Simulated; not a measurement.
# CH₅AlOS: one molecule under many settings, part 2 of 2

Gaussian basis; the settings change from run to run. The steps go on from the part before.

## (9) B3LYP/x2c-TZVPPall

Set apart from the defaults: unrestricted orbitals, atoms shaken by 0.08 Å, density fitting with cc-pVTZ-jkfit, D3(BJ) with three-body dispersion, the search for lower states set to full.

Input file in.yaml:

```yaml
crystal:
  periodic: [false, false, false]
  atoms:
    - {symbol: O, position_ang: [-0.567144, 2.153299, -0.274351]}
    - {symbol: Al, position_ang: [-0.158046, 0.865604, 0.975576]}
    - {symbol: C, position_ang: [0.314488, -0.897521, 0.175333]}
    - {symbol: S, position_ang: [0.220283, -0.940940, -1.577954]}
    - {symbol: H, position_ang: [-0.548325, 2.116893, -1.169411]}
    - {symbol: H, position_ang: [-0.002448, 1.453726, 2.241124]}
    - {symbol: H, position_ang: [1.341173, -1.051916, 0.585743]}
    - {symbol: H, position_ang: [-0.557445, -1.393529, 0.662265]}
    - {symbol: H, position_ang: [0.391379, -2.305729, -1.734508]}
basis:
  gaussian: {orbitals: x2c-TZVPPall, fitting: {mean_field: cc-pVTZ-jkfit}}
magnetization: {spin_polarized: true, initial_magnetization: 0}
hamiltonian: {xc: {name: B3LYP}, dispersion: d3bjatm}
scf: {lower_state_search: full}
output: {forces: true}
```

Run with:

```sh
> dft run in.yaml --threads 2 --pin off --events-out ev --progress --plain --max-ram 4352MiB
```

The program printed:

```text
Functional definition: B3LYP
  name "B3LYP"
  cite "Stephens, Devlin, Chabalowski & Frisch, J. Phys. Chem. 98, 11623 (1994) doi:10.1021/j100096a001"
  cite "Becke, Phys. Rev. A 38, 3098 (1988) doi:10.1103/PhysRevA.38.3098"
  cite "Lee, Yang & Parr, Phys. Rev. B 37, 785 (1988) doi:10.1103/PhysRevB.37.785"
  cite "Vosko, Wilk & Nusair, Can. J. Phys. 58, 1200 (1980) doi:10.1139/p80-159"
  parameter a0 = 0.2
  parameter ax = 0.72
  parameter ac = 0.81
  exchange = (1 - a0 - ax)*slater_x + ax*b88_x + a0*exact_x
  correlation = (1 - ac)*vwn_rpa_c + ac*lyp_c
550 factors; integrals over basis functions are off by at most 1.3e0 eV
mean field evaluation 1: about -20633.1235 eV, gradient 5.6e1 eV
mean field evaluation 2: about -20633.1243 eV, gradient 5.6e1 eV
mean field evaluation 4: about -20642.9434 eV, gradient 2.2e1 eV
mean field evaluation 8: about -20645.0034 eV, gradient 1.2e-1 eV
mean field evaluation 16: about -20645.0036 eV, gradient 2.6e-5 eV
mean field evaluation 32: about -20605.9619 eV, gradient 5.0e1 eV
mean field -20645.00356486 eV, -758.6898873225 hartree, gradient 2.6e-5 eV, S^2 0.000000; 0 other end points of the search recorded, 0 dependent functions left out
the calculation of the forces begins
reference -20645.00384541 eV, -758.6898976325 hartree; 24, 24 occupied and 192, 192 virtual orbitals, 550 factors
Total energy: -20645.33424828 eV, -758.7020397141 hartree
Relativity: scalar
Atom 0 at    -0.567144     2.153299    -0.274351 Å, force     0.313263    -1.230041     5.949682 eV/Å
Atom 1 at    -0.158046     0.865604     0.975576 Å, force    -0.352177     1.032400    -5.826131 eV/Å
Atom 2 at     0.314488    -0.897521     0.175333 Å, force    -0.304461     1.224140     1.727808 eV/Å
Atom 3 at     0.220283    -0.940940    -1.577954 Å, force     0.101548    -0.971298    -0.713017 eV/Å
Atom 4 at    -0.548325     2.116893    -1.169411 Å, force     0.073145    -0.470709    -3.922667 eV/Å
Atom 5 at    -0.002448     1.453726     2.241124 Å, force     0.197441     0.926503     3.040207 eV/Å
Atom 6 at     1.341173    -1.051916     0.585743 Å, force    -0.991086    -0.664751    -0.067290 eV/Å
Atom 7 at    -0.557445    -1.393529     0.662265 Å, force     1.069355    -0.694010    -0.121155 eV/Å
Atom 8 at     0.391379    -2.305729    -1.734508 Å, force    -0.107028     0.847767    -0.067436 eV/Å
Dipole moment:     0.032619    -0.438510     0.321935 e Å
```

It took 11 s on 2 threads of Arm Neoverse V1, shared host; peak memory 0.65 GiB.

Largest force 6.084 eV/Å, dipole 2.62 D, ⟨S²⟩ 0.000.

## (10) B97M-V/def2-TZVP

Options: charge +1, multiplicity 2, high accuracy.

Input file in.yaml:

```yaml
crystal:
  periodic: [false, false, false]
  atoms:
    - {symbol: O, position_ang: [-0.467436, 2.218240, -0.265292]}
    - {symbol: Al, position_ang: [-0.132858, 0.987370, 0.845889]}
    - {symbol: C, position_ang: [0.200242, -0.852724, 0.241286]}
    - {symbol: S, position_ang: [0.102044, -0.933671, -1.555398]}
    - {symbol: H, position_ang: [-0.508968, 2.078742, -1.210738]}
    - {symbol: H, position_ang: [-0.102215, 1.381388, 2.372482]}
    - {symbol: H, position_ang: [1.187688, -1.168156, 0.593283]}
    - {symbol: H, position_ang: [-0.539284, -1.515048, 0.702857]}
    - {symbol: H, position_ang: [0.349186, -2.242440, -1.741469]}
basis:
  gaussian: {orbitals: def2-TZVP}
total_charge: 1
magnetization: {spin_polarized: true, initial_magnetization: 1}
hamiltonian: {xc: {name: B97M-V}}
accuracy: high
output: {forces: true}
```

The command is unchanged.

The program printed:

```text
Functional definition: B97M-V
  name "B97M-V"
  cite "Mardirossian & Head-Gordon, J. Chem. Phys. 142, 074111 (2015) doi:10.1063/1.4907719"
  cite "Becke, J. Chem. Phys. 107, 8554 (1997) doi:10.1063/1.475007"
  cite "Vydrov & Van Voorhis, J. Chem. Phys. 133, 244103 (2010) doi:10.1063/1.3521275"
  # Of w^i u^j: cxij and so on, Table III.
  parameter cx00 = 1.000
  parameter cx01 = 1.308
  parameter cx02 = 1.901
  parameter cx10 = 0.416
  parameter cx11 = 3.070
  parameter css00 = 1.000
  parameter css02 = -1.855
  parameter css10 = -5.668
  parameter css32 = -20.497
  parameter css42 = -20.364
  parameter cos00 = 1.000
  parameter cos01 = 1.573
  parameter cos03 = -6.298
  parameter cos10 = 2.535
  parameter cos32 = -6.427
  parameter b = 6.0
  parameter c = 0.01
  gx(w, u) = cx00 + cx01*u + cx02*u^2 + (cx10 + cx11*u)*w
  gss(w, u) = css00 + css02*u^2 + css10*w + (css32*w^3 + css42*w^4)*u^2
  gos(w, u) = cos00 + cos01*u + cos03*u^3 + cos10*w + cos32*w^3*u^2
  exchange = spin_sum(e_x_unif_s*gx(b97_w, b97_u_x))
  correlation = spin_sum(e_c_pw_mod_same_spin*gss(b97_w, b97_u_same))
      + integral(e_c_pw_mod_opposite_spin*gos(b97_w_opposite, b97_u_opposite)) + vv10(b, c)
3026 factors; integrals over basis functions are off by at most 5.7e-9 eV
mean field evaluation 1: about -20566.0207 eV, gradient 7.4e1 eV
mean field evaluation 2: about -20399.8674 eV, gradient 1.5e2 eV
mean field evaluation 4: about -20585.1136 eV, gradient 1.8e1 eV
mean field evaluation 8: about -20586.9180 eV, gradient 1.9e0 eV
mean field evaluation 16: about -20586.9372 eV, gradient 6.4e-1 eV
mean field evaluation 32: about -20586.9240 eV, gradient 7.7e-1 eV
mean field evaluation 64: about -20586.8155 eV, gradient 2.2e0 eV
mean field -20586.94228175 eV, -756.5561745236 hartree, gradient 1.7e-8 eV, S^2 0.754565; 9 other end points of the search recorded, 0 dependent functions left out
the calculation of the forces begins
reference -20586.94228827 eV, -756.5561747633 hartree; 24, 23 occupied and 142, 143 virtual orbitals, 3026 factors
Total energy: -20586.94228827 eV, -756.5561747633 hartree
Atom 0 at    -0.467436     2.218240    -0.265292 Å, force     0.237620    -0.777284    -0.096105 eV/Å
Atom 1 at    -0.132858     0.987370     0.845889 Å, force    -0.217971     1.382854     0.712707 eV/Å
Atom 2 at     0.200242    -0.852724     0.241286 Å, force    -0.189302     0.251556    -0.708472 eV/Å
Atom 3 at     0.102044    -0.933671    -1.555398 Å, force     0.305601    -0.125218     1.099436 eV/Å
Atom 4 at    -0.508968     2.078742    -1.210738 Å, force    -0.125909     0.343647    -0.061156 eV/Å
Atom 5 at    -0.102215     1.381388     2.372482 Å, force    -0.005476    -0.273103    -0.238906 eV/Å
Atom 6 at     1.187688    -1.168156     0.593283 Å, force     0.010195    -0.091856    -0.192201 eV/Å
Atom 7 at    -0.539284    -1.515048     0.702857 Å, force     0.187108    -0.408538    -0.328916 eV/Å
Atom 8 at     0.349186    -2.242440    -1.741469 Å, force    -0.201865    -0.302059    -0.186387 eV/Å
Dipole moment:     0.200808    -1.111898    -0.423456 e Å
```

Wall time 4.1 min (2 threads of Arm Neoverse V1, shared host); peak memory 1.4 GiB.

Largest force 1.571 eV/Å, ⟨S²⟩ 0.755.

## (11) All runs side by side

```csv
level,charge,multiplicity,geometry,functions,energy (eV),time
PBE-QIDH/def2-TZVPD,0,3,shaken,211,-20580.371,58 s
wB97/def2-mTZVPP,0,1,relaxed,117,-20599.807,5.5 s
BHLYP/aug-cc-pVTZ,0,1,relaxed,307,-20599.622,17 s
MP2/def2-SVPD,0,1,relaxed,134,-20556.178,4.7 s
B2GP-PLYP/cc-pVTZ-DK,0,1,shaken,198,-20631.172,66 s
RPA/def2-SVP,-1,2,scaled,89,-20554.890,3.1 s
B97M-V/cc-pVTZ,0,3,scaled,198,-20591.104,58 s
B3LYP/x2c-TZVPPall,0,1,shaken,216,-20645.334,11 s
B97M-V/def2-TZVP,1,2,relaxed,166,-20586.942,4.1 min
```

## (12) Outcome

What follows sums up all 2 parts.

| quantity | value |
| --- | --- |
| runs | 9 |
| quickest | RPA/def2-SVP, 3.1 s |
| slowest | B97M-V/def2-TZVP, 4.1 min |
| spread of total energies, same state and geometry | 43.6 eV |
| dipole, same state and geometry | 1.89 to 1.94 D |

What this shows: B97M-V/def2-TZVP took 78 times as long as RPA/def2-SVP. The jobs differ in tasks and options as well as level. The totals spread over 44 eV; they can't be compared across methods or bases. At the PBE0-D4/def2-TZVP geometry and in the same state, runs without warnings or point charges leave forces up to 1.07 eV/Å (MP2/def2-SVPD), against 10.4 eV/Å where the atoms were moved. At that geometry and state the dipole changes by 3 % between the lowest and highest value.
